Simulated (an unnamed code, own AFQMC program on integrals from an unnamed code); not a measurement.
# The chlorine atom (doublet): AFQMC on the coupled-cluster ladder, cc-pVDZ, part 2 of 2

unnamed code, Gaussian basis, and an in-house AFQMC program on its integrals; all values are calculated; cc-pVDZ, frozen cores. Earlier steps stand in the parts before.

**11. Full CI (quartet)**

The input, in.yaml:

```yaml
crystal:
  periodic: [false, false, false]
  atoms:
    - {symbol: Cl, position_ang: [0.000000, 0.000000, 0.000000]}
basis:
  gaussian: {orbitals: cc-pVDZ}
magnetization: {spin_polarized: false, initial_magnetization: 3}
correlation: {method: fci, electrons: outside_noble_gas}
```

The run is started by

```bash
dft run in.yaml --threads 1 --pin off --events-out ev --progress --plain --max-ram 24576MiB --backend cuda --devices 0, --max-vram 18GiB
```

Log, cut to the lines that bear on the results:

```text
Functional definition: HF
  name "HF"
  cite "Fock, Z. Phys. 61, 126 (1930) doi:10.1007/BF01340294"
  parent pbe
[...]
134 factors; integrals over basis functions are off by at most 2.4e-8 eV
[...]
mean field -12481.97614164 eV, -458.7041626180 hartree, gradient 1.8e-6 eV, S^2 3.750000; 9 other end points of the search recorded, 0 dependent functions left out
[...]
5 core orbitals not correlated: weight in the atoms' cores, before any rotation towards them, 1.000 or more for the frozen orbitals, at most 0.000 for the correlated occupied ones
reference -12481.96827045 eV, -458.7038733570 hartree; 5, 2 occupied and 8, 11 virtual orbitals, 134 factors
state -12485.97730015 eV, -458.8512024813 hartree
Total energy: -12485.97730015 eV, -458.8512024813 hartree
```

Run time: 7.5 s. Hardware: 1 × NVIDIA H100 80GB HBM3 with 1 thread of AMD EPYC 7R13 (Zen 3), shared host.

From the report: 12,564 determinants, symmetry B1u.

**12. CCSDT(Q) on UHF**

The input, in.yaml:

```yaml
crystal:
  periodic: [false, false, false]
  atoms:
    - {symbol: Cl, position_ang: [0.000000, 0.000000, 0.000000]}
basis:
  gaussian: {orbitals: cc-pVDZ}
magnetization: {spin_polarized: true, initial_magnetization: 1}
correlation: {method: ccsdt_q, electrons: outside_noble_gas}
```

The command is unchanged.

Log, cut to the lines that bear on the results:

```text
Functional definition: HF
  name "HF"
  cite "Fock, Z. Phys. 61, 126 (1930) doi:10.1007/BF01340294"
  parent pbe
[...]
134 factors; integrals over basis functions are off by at most 2.4e-8 eV
[...]
mean field -12502.84675428 eV, -459.4711434859 hartree, gradient 2.7e-6 eV, S^2 0.755667; 4 other end points of the search recorded, 0 dependent functions left out
5 core orbitals not correlated: weight in the atoms' cores, before any rotation towards them, 1.000 or more for the frozen orbitals, at most 0.000 for the correlated occupied ones
reference -12502.84675428 eV, -459.4711434859 hartree; 4, 3 occupied and 9, 10 virtual orbitals, 134 factors
second order -2.98777102 eV of doubles, -0.00000000 eV of singles
cycle   1  -3.35504402 eV  change   -3.7e-1 eV  update   3.4e-2
[...]
cycle   9  -3.48148284 eV  change    1.8e-7 eV  update   2.9e-7
perturbative correction -0.00392416 eV, -0.0001442103 hartree
Total energy: -12506.33216128 eV, -459.5992298307 hartree
```

Run time: 4.8 s. Hardware: 1 × NVIDIA H100 80GB HBM3 with 1 thread of AMD EPYC 7R13 (Zen 3), shared host.

From the report: ⟨S²⟩ of the determinant 0.756 (pure doublet: 0.75); correlation -3.4854 eV; T1 0.005; largest double amplitude 0.05.

**13. CCSDTQ on UHF**

Changes to in.yaml since step 12:

```diff
@@ -7,2 +7,2 @@
 magnetization: {spin_polarized: true, initial_magnetization: 1}
-correlation: {method: ccsdt_q, electrons: outside_noble_gas}
+correlation: {method: ccsdtq, electrons: outside_noble_gas}
```

Launched as before.

Log, cut to the lines that bear on the results:

```text
Functional definition: HF
  name "HF"
  cite "Fock, Z. Phys. 61, 126 (1930) doi:10.1007/BF01340294"
  parent pbe
[...]
134 factors; integrals over basis functions are off by at most 2.4e-8 eV
[...]
mean field -12502.84675428 eV, -459.4711434859 hartree, gradient 2.7e-6 eV, S^2 0.755667; 4 other end points of the search recorded, 0 dependent functions left out
5 core orbitals not correlated: weight in the atoms' cores, before any rotation towards them, 1.000 or more for the frozen orbitals, at most 0.000 for the correlated occupied ones
reference -12502.84675428 eV, -459.4711434859 hartree; 4, 3 occupied and 9, 10 virtual orbitals, 134 factors
second order -2.98777102 eV of doubles, -0.00000000 eV of singles
cycle   1  -3.35504402 eV  change   -3.7e-1 eV  update   3.4e-2
[...]
cycle   9  -3.48587475 eV  change   -5.5e-7 eV  update   4.4e-7
Total energy: -12506.33262903 eV, -459.5992470202 hartree
```

It took 7 s on 1 × NVIDIA H100 80GB HBM3 with 1 thread of AMD EPYC 7R13 (Zen 3), shared host.

From the report: ⟨S²⟩ of the determinant 0.756 (pure doublet: 0.75); correlation -3.4859 eV; T1 0.005; largest double amplitude 0.05.

**14. Phaseless AFQMC, CISD trial on UHF**

It reads the integrals that the CCSD(T) run on this determinant wrote.

The run is started by

```bash
afqmc ham --method phaseless --trial cisd --walkers 4000 --populations 20 --least-time 60 --time-step 0.005 --steps-per-block 50 --equilibration-blocks 28 --max-blocks 4000 --target-error 0.0001 --factor-cut 1e-05 --start spin_pure --seed 3794 --release-times 0.24,0.5,1,1.5 --release-step 0.02 --release-every 3 --taylor-order 6
```

Log:

```text
orbitals 13  electrons 4 3  factors 69 of 103
reference energy -459.47114348 Eh
CCSD correlation -0.12659186 Eh in 8 cycles, weight of the determinant in the CISD state 0.9502
energy of the start -459.597678 Eh
 block  time / (1/Eh)  mean weight  energy / Eh
     1     0.250  1.0001  -459.597017
     2     0.500  1.0000  -459.597641
     3     0.750  1.0000  -459.598119
     4     1.000  0.9998  -459.598639
     5     1.250  1.0001  -459.598739
     6     1.500  1.0001  -459.598913
     7     1.750  0.9999  -459.598953
     8     2.000  1.0001  -459.599141
     9     2.250  1.0000  -459.599118
    10     2.500  1.0001  -459.599485
    11     2.750  1.0000  -459.599123
    21     5.250  0.9999  -459.599088
    31     7.750  1.0001  -459.599039
    41    10.250  1.0001  -459.599192
    51    12.750  0.9999  -459.599265
    61    15.250  0.9999  -459.599115
    71    17.750  1.0000  -459.598897
    81    20.250  1.0002  -459.598927
    91    22.750  0.9999  -459.599127
   101    25.250  1.0001  -459.598973
   111    27.750  0.9998  -459.598887
   121    30.250  0.9999  -459.599035
   131    32.750  0.9999  -459.599023
   141    35.250  1.0000  -459.599209
   151    37.750  0.9998  -459.599089
   161    40.250  1.0001  -459.599009
   171    42.750  0.9997  -459.599152
   181    45.250  1.0001  -459.599157
   191    47.750  1.0000  -459.598899
   201    50.250  0.9998  -459.598998
   211    52.750  0.9996  -459.599214
   221    55.250  1.0000  -459.598715
   231    57.750  0.9998  -459.599173
   241    60.250  0.9994  -459.599293
   251    62.750  1.0003  -459.598907
   261    65.250  0.9999  -459.599087
   271    67.750  1.0000  -459.598920
   281    70.250  1.0001  -459.599149
   291    72.750  1.0000  -459.599103
   301    75.250  0.9996  -459.599061
   311    77.750  1.0000  -459.598995
   321    80.250  1.0000  -459.598854
   331    82.750  1.0002  -459.599153
   341    85.250  1.0000  -459.599318
   351    87.750  0.9999  -459.599032
   361    90.250  0.9998  -459.599238
   371    92.750  1.0002  -459.599094
   381    95.250  0.9998  -459.598783
   391    97.750  0.9998  -459.598938
   401   100.250  0.9998  -459.598761
error from the spread of 20 populations
released: time / (1/Eh)  energy / Eh  error  mean overlap
  0.24  -459.599135  0.000008  0.9992
  0.50  -459.599165  0.000020  0.9980
  1.00  -459.598692  0.000543  0.9983
  1.50  -459.599229  0.000020  0.9981
energy -459.599059 +/- 0.000014 Eh
```

Energy -12506.3275 ± 0.0004 eV. Caveats: constraint bias not in the error.

**15. Phaseless AFQMC, single-determinant trial on UHF**

It reads the integrals that the CCSD(T) run on this determinant wrote.

The run is started by

```bash
afqmc ham --method phaseless --trial hf --walkers 4000 --populations 20 --least-time 40 --time-step 0.005 --steps-per-block 20 --equilibration-blocks 112 --max-blocks 4000 --target-error 0.00048 --factor-cut 1e-05 --start spin_pure --seed 1724 --taylor-order 6
```

Log:

```text
orbitals 13  electrons 4 3  factors 69 of 103
reference energy -459.47114348 Eh
CCSD correlation -0.12659186 Eh in 8 cycles, weight of the determinant in the CISD state 0.9502
energy of the start -459.471218 Eh
 block  time / (1/Eh)  mean weight  energy / Eh
     1     0.100  1.0006  -459.499719
     2     0.200  1.0009  -459.521317
     3     0.300  1.0009  -459.539121
     4     0.400  1.0009  -459.552189
     5     0.500  1.0007  -459.563049
     6     0.600  1.0008  -459.570578
     7     0.700  1.0006  -459.578255
     8     0.800  1.0004  -459.581567
     9     0.900  1.0004  -459.583919
    10     1.000  1.0003  -459.587475
    11     1.100  1.0002  -459.587430
    16     1.600  0.9999  -459.593692
    21     2.100  1.0002  -459.598654
    26     2.600  1.0000  -459.598596
    31     3.100  0.9998  -459.594979
    36     3.600  0.9999  -459.596928
    41     4.100  1.0002  -459.602357
    46     4.600  1.0000  -459.598498
    51     5.100  1.0000  -459.598010
    56     5.600  1.0001  -459.600579
    61     6.100  0.9999  -459.601944
    66     6.600  1.0001  -459.597797
    71     7.100  1.0000  -459.595867
    76     7.600  0.9998  -459.594254
    81     8.100  1.0001  -459.596571
    86     8.600  0.9999  -459.597646
    91     9.100  1.0000  -459.604133
    96     9.600  0.9996  -459.597783
   101    10.100  1.0000  -459.599136
   106    10.600  0.9999  -459.595219
   111    11.100  1.0001  -459.597637
   116    11.600  0.9999  -459.596647
   121    12.100  1.0002  -459.600077
   126    12.600  1.0000  -459.597005
   131    13.100  1.0000  -459.595682
   136    13.600  0.9999  -459.597653
   141    14.100  1.0001  -459.598649
   146    14.600  1.0004  -459.595606
   151    15.100  0.9999  -459.595103
   156    15.600  0.9998  -459.600056
   161    16.100  1.0001  -459.597882
   166    16.600  1.0002  -459.595735
   171    17.100  1.0002  -459.594697
   176    17.600  1.0000  -459.599873
   181    18.100  0.9999  -459.594206
   186    18.600  1.0001  -459.597307
   191    19.100  1.0000  -459.599699
   196    19.600  0.9997  -459.595482
   201    20.100  1.0003  -459.598184
   206    20.600  0.9997  -459.598282
   211    21.100  1.0002  -459.596798
   216    21.600  1.0001  -459.600953
   221    22.100  1.0001  -459.596782
   226    22.600  0.9995  -459.597192
   231    23.100  1.0001  -459.595800
error from the spread of 20 populations
energy -459.597291 +/- 0.000470 Eh
```

Energy -12506.2794 ± 0.0128 eV. Caveats: constraint bias not in the error.

**16. Free-projection AFQMC, CISD trial on UHF**

It reads the integrals that the CCSD(T) run on this determinant wrote.

The run is started by

```bash
afqmc ham --method free --trial cisd --walkers 4000 --time-step 0.03 --max-blocks 4000 --target-error 0.00019 --factor-cut 1e-05 --seed 3562 --times 0,0.3,0.6,1.2,1.8,2.4,3.6,4.8,6 --taylor-order 8
```

Log:

```text
orbitals 13  electrons 4 3  factors 69 of 103
reference energy -459.47114348 Eh
CCSD correlation -0.12659186 Eh in 8 cycles, weight of the determinant in the CISD state 0.9502
repeat  energy at the last time / Eh  error
    10  -459.599269  0.000057
    20  -459.599285  0.000037
    30  -459.599287  0.000030
time / (1/Eh)  energy / Eh  error  mean overlap
  0.00  -459.597747  0.000008  1.0526
  0.30  -459.598755  0.000012  1.0516
  0.60  -459.599079  0.000014  1.0507
  1.20  -459.599253  0.000017  1.0495
  1.80  -459.599288  0.000016  1.0488
  2.40  -459.599270  0.000019  1.0498
  3.60  -459.599259  0.000016  1.0478
  4.80  -459.599275  0.000029  1.0483
  6.00  -459.599285  0.000029  1.0426
energy -459.599285 +/- 0.000029 Eh
```

Hardware: 1 × NVIDIA H100 80GB HBM3 with 2 threads of AMD EPYC 7R13 (Zen 3), shared host.

Energy -12506.3337 ± 0.0008 eV. Caveats: remainder of the start not in the error.

**17. AFQMC on the ladder**

The full CI on restricted orbitals is not used as the yardstick for these unrestricted rows.

On the UHF determinant, counted from CCSDTQ (a yardstick, not exact):

```csv
level,energy (eV),from CCSDTQ (kcal/mol),statistical error (kcal/mol)
HF,-12502.8468,+80.39,
MP2,-12505.8344,+11.49,
CCSD,-12506.2915,+0.95,
CCSD(T),-12506.3229,+0.22,
CCSDT(Q),-12506.3322,+0.01,
CCSDTQ,-12506.3326,0.00,
"Phaseless AFQMC, CISD trial, step 0.005, 4000 walkers",-12506.3275,+0.12,0.01
"Phaseless AFQMC, single-determinant trial, step 0.005, 4000 walkers",-12506.2794,+1.23,0.29
"Free-projection AFQMC, CISD trial, step 0.03, 4000 walkers",-12506.3337,-0.02,0.02
```

The functionals' totals stand on their own zeros and serve differences with other points: PBE -12515.855 eV; r2SCAN -12520.206 eV; PBE0 -12516.975 eV; B3LYP -12521.550 eV; wB97M-V -12520.442 eV; B2PLYP -12517.229 eV.

**18. Summary of results**

This closing draws on all 2 parts.

| quantity | value |
| --- | --- |
| CCSD(T) on UHF from CCSDTQ | +0.22 kcal/mol |
| Phaseless AFQMC, CISD trial on UHF from CCSDTQ | +0.12 ± 0.01 kcal/mol |
| Phaseless AFQMC, single-determinant trial on UHF from CCSDTQ | +1.23 ± 0.29 kcal/mol |
| Free-projection AFQMC, CISD trial on UHF from CCSDTQ | -0.02 ± 0.02 kcal/mol |

What this shows: On UHF the phaseless walk with the CISD trial lies +0.12 kcal/mol from CCSDTQ, 14 times its error bar. A single-determinant trial moves the result by +1.11 kcal/mol. Free projection has no constraint; at the last time it gives -0.02 ± 0.02 kcal/mol, and from a start that isn't spin pure other spins can mix in. Error bars are statistical and leave out the constraint, the time step and what remains of the start.
